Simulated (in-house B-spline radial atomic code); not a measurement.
# Ra³⁺: binding energies from hole states

How much more does a second hole in Ra³⁺ cost because of the first?

Method: Dirac-Hartree-Fock, average of configuration, Fermi nucleus, basis-set limit. Code: in-house B-spline radial atomic code version 1.

## (1) The system

| Quantity | Value |
| --- | --- |
| element | radium (Z = 88) |
| charge | +3 |
| electrons | 85 |
| configuration | [Xe] 4f14 5d10 6s2 6p5 |
| Hamiltonian | Dirac-Coulomb |
| nucleus | Fermi, rms radius 5.721 fm |

The outer shells:

[Xe] 4f14 5d10 6s2 6p5
```
[Xe] core
4f [↑↓][↑↓][↑↓][↑↓][↑↓][↑↓][↑↓]
5d [↑↓][↑↓][↑↓][↑↓][↑↓]
6s [↑↓]
6p [↑↓][↑↓][↑ ]
```

The boxes draw the filling by Hund's rule, which heavy ions in jj coupling don't follow; these runs average over all states of the configuration.

Settings, as recorded:

```ini
Z = 88
electrons = 85.0
configuration = [Xe] 4f14 5d10 6s2 6p5
hamiltonian = dirac
method = hf
spin_polarised = False
nucleus = fermi
rms_radius = 5.7211
mass_number = 226
atomic_mass = 226.025408186
speed_of_light = 137.035999084
```

From the earlier run of the reference: total energy -25026.173716 hartree. Levels, eight at most:

| orbital | occupation | energy (eV) | <r> (bohr) |
| --- | --- | --- | --- |
| 5s1/2 | 2 | -296.13 | 0.7372 |
| 5p1/2 | 2 | -237.40 | 0.7739 |
| 5p3/2 | 4 | -197.37 | 0.8506 |
| 5d3/2 | 4 | -108.68 | 0.9758 |
| 5d5/2 | 6 | -102.83 | 1.006 |
| 6s1/2 | 2 | -66.268 | 1.676 |
| 6p1/2 | 1.66667 | -48.884 | 1.861 |
| 6p3/2 | 3.33333 | -42.160 | 2.060 |

Single holes known from earlier runs (ΔSCF): 1s 104572.9 eV, 2s 19357.4 eV, 2p1/2 18602.2 eV, 2p3/2 15528.2 eV, 3p3/2 3834.93 eV, 3d5/2 3145.93 eV, 4p1/2 1101.74 eV, 5s 291.65 eV, 5p1/2 233.17 eV, 6s 65.599 eV.

## (2) The 2p1/2 and 3d5/2 holes

In configurations, a minus sign after the shell means j = l − 1/2 and a plus sign j = l + 1/2; the count of electrons follows.

Changes to the settings of step 1:

```diff
@@ -1,4 +1,4 @@
 Z = 88
-electrons = 85.0
-configuration = [Xe] 4f14 5d10 6s2 6p5
+electrons = 83.0
+configuration = 1s2 2s2 2p-1 2p+4 3s2 3p6 3d-4 3d+5 4s2 4p6 4d10 4f14 5s2 5p6 5d10 6s2 6p5
 hamiltonian = dirac
```

Results of the run (chosen fields of its result record, rounded):

```text
status: converged
scf [iteration, energy, orbital gradient]:
  - [1, -24207.4829396, 1.29]
  - [2, -24217.912496, 0.557]
  - [3, -24222.025376, 0.102]
  - [4, -24222.2163984, 0.0313]
  - [5, -24222.229403, 0.01]
  - [6, -24222.2317432, 0.00229]
  - [7, -24222.2317791, 0.000419]
  - [8, -24222.2317813, 2.57e-05]
  - [9, -24222.2317813, 2.89e-06]
  - [10, -24222.2317813, 1.73e-07]
energy [hartree]: {"total": -24222.2317813, "kinetic": 28822.008236, "nuclear": -61531.4890248, "coulomb": 8883.94893595, "exact_exchange": -396.699928509}
breit [hartree]: {"gaunt": 32.15883, "retardation": -3.406541, "frequency_dependence": -0.8126346}
qed [hartree]: {"self_energy": 27.93609, "uehling": -6.508591, "wichmann_kroll": 0.3280782}
recoil [hartree]: 0.03685899
total_with_corrections [hartree]: -24172.4996985
orbitals [hartree, bohr; first row names the columns]:
  - ["name", "occ", "eps", "<r>"]
  - ["1s1/2", 2.0, -3871.316, 0.014554]
  - ["2s1/2", 2.0, -728.69568, 0.060165]
  - ["2p1/2", 1.0, -704.67879, 0.04921]
  - ["2p3/2", 4.0, -588.97983, 0.058522]
  - ["3s1/2", 2.0, -188.3875, 0.15533]
  - ["3p1/2", 2.0, -176.29734, 0.14606]
  - ["3p3/2", 4.0, -149.58965, 0.16313]
  - ["3d3/2", 4.0, -130.60136, 0.14073]
  - ["3d5/2", 5.0, -125.10808, 0.14654]
  - ["4s1/2", 2.0, -50.44362, 0.33736]
  - ["4p1/2", 2.0, -44.904843, 0.33593]
  - ["4p3/2", 4.0, -37.906453, 0.36868]
  - ["4d3/2", 4.0, -28.934181, 0.36533]
  - ["4d5/2", 6.0, -27.580738, 0.37489]
  - ["4f5/2", 6.0, -15.58419, 0.36532]
  - ["4f7/2", 8.0, -15.173006, 0.37131]
  - ["5s1/2", 2.0, -12.978695, 0.71314]
  - ["5p1/2", 2.0, -10.75336, 0.74397]
  - ["5p3/2", 4.0, -9.1477942, 0.8143]
  - ["5d3/2", 4.0, -5.7106427, 0.91196]
  - ["5d5/2", 6.0, -5.4587384, 0.93808]
  - ["6s1/2", 2.0, -3.6144033, 1.5428]
  - ["6p1/2", 1.6667, -2.8878875, 1.6761]
  - ["6p3/2", 3.3333, -2.5685331, 1.8315]
sum_r [bohr^k]: {"-1": 699.3243, "1": 42.10999, "2": 43.46108}
energy_minus_base [hartree]: 803.941935
energy_minus_base_with_corrections [hartree]: 800.66741
```

It took 1.6 s on 1 thread, shared host.

energy_minus_base is the energy less that of the reference run.

Radial density 4πr²n(r) and radial functions P(r) = rR(r):

| r (bohr) | 4πr²n | 2p3/2 | 3d5/2 | 6p3/2 |
| --- | --- | --- | --- | --- |
| 0.00162 | 33.99 | 0.0460 | 0.0002 | 0.0027 |
| 0.00250 | 56.65 | 0.1008 | 0.0007 | 0.0059 |
| 0.00387 | 86.88 | 0.2172 | 0.0024 | 0.0126 |
| 0.00598 | 116.7 | 0.4522 | 0.0080 | 0.0260 |
| 0.00925 | 130.2 | 0.8975 | 0.0261 | 0.0511 |
| 0.0143 | 117.7 | 1.6505 | 0.0813 | 0.0917 |
| 0.0221 | 108.2 | 2.7037 | 0.2347 | 0.1416 |
| 0.0342 | 138.4 | 3.7173 | 0.6071 | 0.1646 |
| 0.0529 | 148.5 | 3.9042 | 1.3261 | 0.0871 |
| 0.0819 | 128.7 | 2.7259 | 2.2628 | -0.1159 |
| 0.127 | 157.7 | 1.0252 | 2.6857 | -0.2218 |
| 0.196 | 102.8 | 0.1575 | 1.8945 | 0.0708 |
| 0.303 | 118.7 | 0.0060 | 0.6460 | 0.3180 |
| 0.468 | 60.44 | -0.0001 | 0.0883 | -0.1726 |
| 0.724 | 34.74 | 0.0000 | 0.0034 | -0.4541 |
| 1.12 | 15.38 | 0.0000 | -0.0020 | 0.3607 |
| 1.73 | 6.473 | 0.0000 | -0.0007 | 0.8954 |
| 2.68 | 1.019 | 0.0000 | -0.0001 | 0.4487 |
| 4.14 | 0.01417 | 0.0000 | 0.0000 | 0.0588 |
| 6.41 | 4.933e-06 | 0.0000 | 0.0000 | 0.0012 |

Clear maxima of the radial density (full grid of the record): 0.0092, 0.043, 0.13, 0.30 bohr.

X-ray form factor of the spherical density:

| sinθ/λ (1/Å) | f (electrons) |
| --- | --- |
| 0 | 83.000 |
| 0.1 | 79.994 |
| 0.2 | 72.878 |
| 0.3 | 64.995 |
| 0.4 | 58.062 |
| 0.6 | 47.088 |
| 0.8 | 38.736 |
| 1 | 32.426 |
| 1.4 | 23.374 |
| 1.8 | 17.445 |
| 2.5 | 12.619 |
| 4 | 7.486 |
| 6 | 4.405 |

## (3) The 2s and 5s holes

Settings, as recorded:

```ini
Z = 88
electrons = 83.0
configuration = 1s2 2s1 2p6 3s2 3p6 3d10 4s2 4p6 4d10 4f14 5s1 5p6 5d10 6s2 6p5
hamiltonian = dirac
method = hf
spin_polarised = False
nucleus = fermi
rms_radius = 5.7211
mass_number = 226
atomic_mass = 226.025408186
speed_of_light = 137.035999084
```

Results of the run:

```text
status: converged
scf [iteration, energy, orbital gradient]:
  - [1, -24291.9679244, 6.5]
  - [2, -24300.5691033, 0.495]
  - [3, -24302.9236581, 0.156]
  - [4, -24303.0491532, 0.138]
  - [5, -24303.0612374, 0.0254]
  - [6, -24303.0619706, 0.00916]
  - [7, -24303.0626811, 0.00376]
  - [8, -24303.0626843, 0.000831]
  - [9, -24303.0626844, 0.000276]
  - [10, -24303.0626844, 2.02e-05]
  - [11, -24303.0626844, 6.29e-06]
  - [12, -24303.0626844, 5.74e-07]
energy [hartree]: {"total": -24303.0626844, "kinetic": 28873.6418171, "nuclear": -61785.5110448, "coulomb": 9011.16400156, "exact_exchange": -402.357458253}
breit [hartree]: {"gaunt": 33.74307, "retardation": -3.599526, "frequency_dependence": -0.8348705}
qed [hartree]: {"self_energy": 26.34493, "uehling": -6.145443, "wichmann_kroll": 0.311157}
recoil [hartree]: 0.03376917
total_with_corrections [hartree]: -24253.2095978
orbitals [hartree, bohr; first row names the columns]:
  - ["name", "occ", "eps", "<r>"]
  - ["1s1/2", 2.0, -3863.1498, 0.014565]
  - ["2s1/2", 1.0, -724.51706, 0.060944]
  - ["2p1/2", 2.0, -697.57719, 0.049061]
  - ["2p3/2", 4.0, -583.26814, 0.058663]
  - ["3s1/2", 2.0, -185.73291, 0.15591]
  - ["3p1/2", 2.0, -173.9082, 0.14674]
  - ["3p3/2", 4.0, -147.3112, 0.16392]
  - ["3d3/2", 4.0, -128.02987, 0.14147]
  - ["3d5/2", 6.0, -122.4523, 0.14666]
  - ["4s1/2", 2.0, -49.471518, 0.34049]
  - ["4p1/2", 2.0, -44.036412, 0.33872]
  - ["4p3/2", 4.0, -37.119682, 0.37204]
  - ["4d3/2", 4.0, -28.17052, 0.36976]
  - ["4d5/2", 6.0, -26.846964, 0.38025]
  - ["4f5/2", 6.0, -14.8448, 0.37354]
  - ["4f7/2", 8.0, -14.508445, 0.37889]
  - ["5s1/2", 1.0, -13.649657, 0.72385]
  - ["5p1/2", 2.0, -10.505142, 0.75265]
  - ["5p3/2", 4.0, -8.933972, 0.82523]
  - ["5d3/2", 4.0, -5.6085581, 0.92512]
  - ["5d5/2", 6.0, -5.3629398, 0.95174]
  - ["6s1/2", 2.0, -3.5816259, 1.5517]
  - ["6p1/2", 1.6667, -2.871651, 1.6861]
  - ["6p3/2", 3.3333, -2.5501033, 1.8441]
sum_r [bohr^k]: {"-1": 702.2045, "1": 42.01078, "2": 43.80694}
energy_minus_base [hartree]: 723.111032
energy_minus_base_with_corrections [hartree]: 719.957511
```

Run time: 1.8 s. Hardware: 1 thread, shared host.

## (4) The 3p3/2 and 4p1/2 holes

Settings, as recorded:

```ini
Z = 88
electrons = 83.0
configuration = 1s2 2s2 2p6 3s2 3p-2 3p+3 3d10 4s2 4p-1 4p+4 4d10 4f14 5s2 5p6 5d10 6s2 6p5
hamiltonian = dirac
method = hf
spin_polarised = False
nucleus = fermi
rms_radius = 5.7211
mass_number = 226
atomic_mass = 226.025408186
speed_of_light = 137.035999084
```

Results of the run:

```text
status: converged
scf [iteration, energy, orbital gradient]:
  - [1, -24830.7117587, 1.32]
  - [2, -24840.1980061, 0.507]
  - [3, -24842.7809022, 0.106]
  - [4, -24842.9234211, 0.0309]
  - [5, -24842.9369515, 0.0105]
  - [6, -24842.9385154, 0.00427]
  - [7, -24842.9386341, 0.000353]
  - [8, -24842.9386357, 2.53e-05]
  - [9, -24842.9386357, 1.55e-06]
  - [10, -24842.9386357, 1.65e-07]
energy [hartree]: {"total": -24842.9386357, "kinetic": 29721.57859, "nuclear": -63220.9820053, "coulomb": 9070.94677862, "exact_exchange": -414.481998974}
breit [hartree]: {"gaunt": 35.18253, "retardation": -3.699138, "frequency_dependence": -0.7744554}
qed [hartree]: {"self_energy": 27.98904, "uehling": -6.544714, "wichmann_kroll": 0.3304043}
recoil [hartree]: 0.0353267
total_with_corrections [hartree]: -24790.4196363
orbitals [hartree, bohr; first row names the columns]:
  - ["name", "occ", "eps", "<r>"]
  - ["1s1/2", 2.0, -3854.0575, 0.014564]
  - ["2s1/2", 2.0, -719.77992, 0.060395]
  - ["2p1/2", 2.0, -692.45601, 0.049246]
  - ["2p3/2", 4.0, -579.00806, 0.058924]
  - ["3s1/2", 2.0, -185.06102, 0.15657]
  - ["3p1/2", 2.0, -172.97635, 0.1477]
  - ["3p3/2", 3.0, -146.90522, 0.16542]
  - ["3d3/2", 4.0, -127.2675, 0.14256]
  - ["3d5/2", 6.0, -121.70152, 0.1477]
  - ["4s1/2", 2.0, -49.687686, 0.34024]
  - ["4p1/2", 1.0, -44.448937, 0.34059]
  - ["4p3/2", 4.0, -37.357609, 0.37189]
  - ["4d3/2", 4.0, -28.30041, 0.37015]
  - ["4d5/2", 6.0, -27.176849, 0.38002]
  - ["4f5/2", 6.0, -15.385472, 0.37021]
  - ["4f7/2", 8.0, -15.090215, 0.37544]
  - ["5s1/2", 2.0, -12.906729, 0.71699]
  - ["5p1/2", 2.0, -10.662262, 0.74813]
  - ["5p3/2", 4.0, -9.0844719, 0.81949]
  - ["5d3/2", 4.0, -5.667083, 0.91878]
  - ["5d5/2", 6.0, -5.4267368, 0.94435]
  - ["6s1/2", 2.0, -3.604063, 1.5479]
  - ["6p1/2", 1.6667, -2.8749034, 1.6837]
  - ["6p3/2", 3.3333, -2.558669, 1.8393]
sum_r [bohr^k]: {"-1": 718.5234, "1": 42.12178, "2": 43.84274}
energy_minus_base [hartree]: 183.235081
energy_minus_base_with_corrections [hartree]: 182.747472
```

It took 1.7 s on 1 thread, shared host.

## (5) The 2p3/2 and 6s holes

Settings, as recorded:

```ini
Z = 88
electrons = 83.0
configuration = 1s2 2s2 2p-2 2p+3 3s2 3p6 3d10 4s2 4p6 4d10 4f14 5s2 5p6 5d10 6s1 6p5
hamiltonian = dirac
method = hf
spin_polarised = False
nucleus = fermi
rms_radius = 5.7211
mass_number = 226
atomic_mass = 226.025408186
speed_of_light = 137.035999084
```

Results of the run:

```text
status: converged
scf [iteration, energy, orbital gradient]:
  - [1, -24443.5077831, 1.09]
  - [2, -24450.4479417, 0.321]
  - [3, -24452.4300505, 0.0789]
  - [4, -24452.528313, 0.0249]
  - [5, -24452.5378877, 0.00717]
  - [6, -24452.5389481, 0.00232]
  - [7, -24452.5389963, 0.000243]
  - [8, -24452.5389974, 1.91e-05]
  - [9, -24452.5389974, 1.67e-06]
  - [10, -24452.5389974, 1.26e-07]
energy [hartree]: {"total": -24452.5389974, "kinetic": 29349.4661329, "nuclear": -62436.1734106, "coulomb": 9041.75620348, "exact_exchange": -407.587923252}
breit [hartree]: {"gaunt": 33.55887, "retardation": -3.437262, "frequency_dependence": -0.6431526}
qed [hartree]: {"self_energy": 27.88135, "uehling": -6.5543, "wichmann_kroll": 0.3308361}
recoil [hartree]: 0.03595058
total_with_corrections [hartree]: -24401.3667033
orbitals [hartree, bohr; first row names the columns]:
  - ["name", "occ", "eps", "<r>"]
  - ["1s1/2", 2.0, -3862.5659, 0.014559]
  - ["2s1/2", 2.0, -723.50025, 0.060241]
  - ["2p1/2", 2.0, -698.1611, 0.049059]
  - ["2p3/2", 3.0, -584.05897, 0.05889]
  - ["3s1/2", 2.0, -185.52612, 0.15591]
  - ["3p1/2", 2.0, -173.52897, 0.1467]
  - ["3p3/2", 4.0, -146.79348, 0.16378]
  - ["3d3/2", 4.0, -127.64892, 0.14141]
  - ["3d5/2", 6.0, -121.91765, 0.14673]
  - ["4s1/2", 2.0, -49.118119, 0.34002]
  - ["4p1/2", 2.0, -43.626864, 0.33878]
  - ["4p3/2", 4.0, -36.686336, 0.37239]
  - ["4d3/2", 4.0, -27.762886, 0.37]
  - ["4d5/2", 6.0, -26.409446, 0.38079]
  - ["4f5/2", 6.0, -14.420075, 0.37432]
  - ["4f7/2", 8.0, -14.08348, 0.37975]
  - ["5s1/2", 2.0, -12.478142, 0.72512]
  - ["5p1/2", 2.0, -10.305953, 0.75651]
  - ["5p3/2", 4.0, -8.7470116, 0.82944]
  - ["5d3/2", 4.0, -5.3986421, 0.9361]
  - ["5d5/2", 6.0, -5.1545747, 0.96418]
  - ["6s1/2", 1.0, -3.5301693, 1.5744]
  - ["6p1/2", 1.6667, -2.7624463, 1.7226]
  - ["6p3/2", 3.3333, -2.4627724, 1.8869]
sum_r [bohr^k]: {"-1": 709.6053, "1": 41.57212, "2": 42.91615}
energy_minus_base [hartree]: 573.634719
energy_minus_base_with_corrections [hartree]: 571.800405
```

Wall time 1.6 s (1 thread, shared host).

## (6) The 2p1/2 and 5p1/2 holes

Settings, as recorded:

```ini
Z = 88
electrons = 83.0
configuration = 1s2 2s2 2p-1 2p+4 3s2 3p6 3d10 4s2 4p6 4d10 4f14 5s2 5p-1 5p+4 5d10 6s2 6p5
hamiltonian = dirac
method = hf
spin_polarised = False
nucleus = fermi
rms_radius = 5.7211
mass_number = 226
atomic_mass = 226.025408186
speed_of_light = 137.035999084
```

Results of the run:

```text
status: converged
scf [iteration, energy, orbital gradient]:
  - [1, -24321.9904106, 5.73]
  - [2, -24330.4989291, 0.586]
  - [3, -24332.852106, 0.16]
  - [4, -24332.977028, 0.14]
  - [5, -24332.9889921, 0.0225]
  - [6, -24332.9897293, 0.00969]
  - [7, -24332.9904304, 0.00532]
  - [8, -24332.990433, 0.00142]
  - [9, -24332.9904332, 0.000589]
  - [10, -24332.9904332, 3.78e-05]
  - [11, -24332.9904332, 1.01e-05]
  - [12, -24332.9904332, 1.66e-06]
  - [13, -24332.9904332, 2.49e-07]
energy [hartree]: {"total": -24332.9904332, "kinetic": 28921.0652335, "nuclear": -61841.2477136, "coulomb": 8990.7331184, "exact_exchange": -403.541071549}
breit [hartree]: {"gaunt": 32.35075, "retardation": -3.436403, "frequency_dependence": -0.814381}
qed [hartree]: {"self_energy": 27.9225, "uehling": -6.504182, "wichmann_kroll": 0.3278472}
recoil [hartree]: 0.03668363
total_with_corrections [hartree]: -24283.1076263
orbitals [hartree, bohr; first row names the columns]:
  - ["name", "occ", "eps", "<r>"]
  - ["1s1/2", 2.0, -3867.6665, 0.014554]
  - ["2s1/2", 2.0, -725.09888, 0.060188]
  - ["2p1/2", 1.0, -700.10399, 0.049898]
  - ["2p3/2", 4.0, -585.46405, 0.058563]
  - ["3s1/2", 2.0, -186.12063, 0.15579]
  - ["3p1/2", 2.0, -173.78311, 0.1466]
  - ["3p3/2", 4.0, -147.53364, 0.16373]
  - ["3d3/2", 4.0, -127.92602, 0.14149]
  - ["3d5/2", 6.0, -122.56421, 0.14649]
  - ["4s1/2", 2.0, -49.555232, 0.33971]
  - ["4p1/2", 2.0, -43.960417, 0.33926]
  - ["4p3/2", 4.0, -37.151023, 0.3718]
  - ["4d3/2", 4.0, -28.110689, 0.36977]
  - ["4d5/2", 6.0, -26.847534, 0.38008]
  - ["4f5/2", 6.0, -14.788492, 0.37365]
  - ["4f7/2", 8.0, -14.461916, 0.3792]
  - ["5s1/2", 2.0, -12.694959, 0.72011]
  - ["5p1/2", 1.0, -11.468769, 0.75742]
  - ["5p3/2", 4.0, -8.9978991, 0.82337]
  - ["5d3/2", 4.0, -5.5299881, 0.92965]
  - ["5d5/2", 6.0, -5.3750922, 0.95067]
  - ["6s1/2", 2.0, -3.5923224, 1.5524]
  - ["6p1/2", 1.6667, -2.8602619, 1.6859]
  - ["6p3/2", 3.3333, -2.5541882, 1.8422]
sum_r [bohr^k]: {"-1": 702.8443, "1": 41.98757, "2": 43.74521}
energy_minus_base [hartree]: 693.183283
energy_minus_base_with_corrections [hartree]: 690.059482
```

Run time: 2 s. Hardware: 1 thread, shared host.

## (7) The 1s and 1s holes

Settings, as recorded:

```ini
Z = 88
electrons = 83.0
configuration = 2s2 2p6 3s2 3p6 3d10 4s2 4p6 4d10 4f14 5s2 5p6 5d10 6s2 6p5
hamiltonian = dirac
method = hf
spin_polarised = False
nucleus = fermi
rms_radius = 5.7211
mass_number = 226
atomic_mass = 226.025408186
speed_of_light = 137.035999084
```

Results of the run:

```text
status: converged
scf [iteration, energy, orbital gradient]:
  - [1, -17261.635901, 2.62]
  - [2, -17275.8320787, 0.58]
  - [3, -17281.2328179, 0.103]
  - [4, -17281.464119, 0.0318]
  - [5, -17281.4775411, 0.0107]
  - [6, -17281.4802632, 0.00387]
  - [7, -17281.4803985, 0.000414]
  - [8, -17281.4804004, 4.93e-05]
  - [9, -17281.4804005, 3.55e-06]
  - [10, -17281.4804005, 1.34e-07]
energy [hartree]: {"total": -17281.4804005, "kinetic": 19818.0642325, "nuclear": -45378.8270536, "coulomb": 8638.89756383, "exact_exchange": -359.615143252}
breit [hartree]: {"gaunt": 12.18762, "retardation": -1.224906, "frequency_dependence": -0.0538048}
qed [hartree]: {"self_energy": 6.848723, "uehling": -1.309176, "wichmann_kroll": 0.06606618}
recoil [hartree]: 0.02861364
total_with_corrections [hartree]: -17264.9372653
orbitals [hartree, bohr; first row names the columns]:
  - ["name", "occ", "eps", "<r>"]
  - ["2s1/2", 2.0, -744.73756, 0.059382]
  - ["2p1/2", 2.0, -726.5336, 0.047917]
  - ["2p3/2", 4.0, -603.93091, 0.057613]
  - ["3s1/2", 2.0, -191.38543, 0.15369]
  - ["3p1/2", 2.0, -180.72085, 0.14376]
  - ["3p3/2", 4.0, -152.34777, 0.16115]
  - ["3d3/2", 4.0, -132.29163, 0.13905]
  - ["3d5/2", 6.0, -126.32836, 0.14435]
  - ["4s1/2", 2.0, -51.029473, 0.33461]
  - ["4p1/2", 2.0, -45.806063, 0.33165]
  - ["4p3/2", 4.0, -38.39978, 0.36535]
  - ["4d3/2", 4.0, -29.14161, 0.36284]
  - ["4d5/2", 6.0, -27.716049, 0.37352]
  - ["4f5/2", 6.0, -15.338344, 0.3664]
  - ["4f7/2", 8.0, -14.978803, 0.37177]
  - ["5s1/2", 2.0, -13.081696, 0.70843]
  - ["5p1/2", 2.0, -10.917614, 0.73592]
  - ["5p3/2", 4.0, -9.2235797, 0.80862]
  - ["5d3/2", 4.0, -5.7167669, 0.90852]
  - ["5d5/2", 6.0, -5.4521654, 0.93591]
  - ["6s1/2", 2.0, -3.6317921, 1.5352]
  - ["6p1/2", 1.6667, -2.9163015, 1.6612]
  - ["6p3/2", 3.3333, -2.5803715, 1.8223]
sum_r [bohr^k]: {"-1": 515.6893, "1": 42.05172, "2": 43.04591}
energy_minus_base [hartree]: 7744.69332
energy_minus_base_with_corrections [hartree]: 7708.22984
```

It took 1.6 s on 1 thread, shared host.

## (8) What the holes cost

| two holes | ΔSCF (eV) | less the two single holes (eV) |
| --- | --- | --- |
| 2p1/2 and 3d5/2 | 21876.4 | 128.27 |
| 2s and 5s | 19676.9 | 27.81 |
| 3p3/2 and 4p1/2 | 4986.08 | 49.42 |
| 2p3/2 and 6s | 15609.4 | 15.62 |
| 2p1/2 and 5p1/2 | 18862.5 | 27.14 |
| 1s and 1s | 210743.8 | 1598.03 |

Two holes cost more than the sum of each, because the second electron leaves a more charged ion. The excess runs from 15.6 eV (2p3/2 and 6s) to 1598.0 eV (1s and 1s); it tends to be largest where both holes are compact. Two partly filled shells share a symmetry and can mix in the average, which may lower the energy, in these hole states: 2p1/2 and 3d5/2; 2s and 5s; 3p3/2 and 4p1/2; 2p3/2 and 6s; 2p1/2 and 5p1/2; 2p1/2; 2p3/2; 3p3/2; 4p1/2; 5p1/2. Values are for the free ion, measured from the vacuum level.
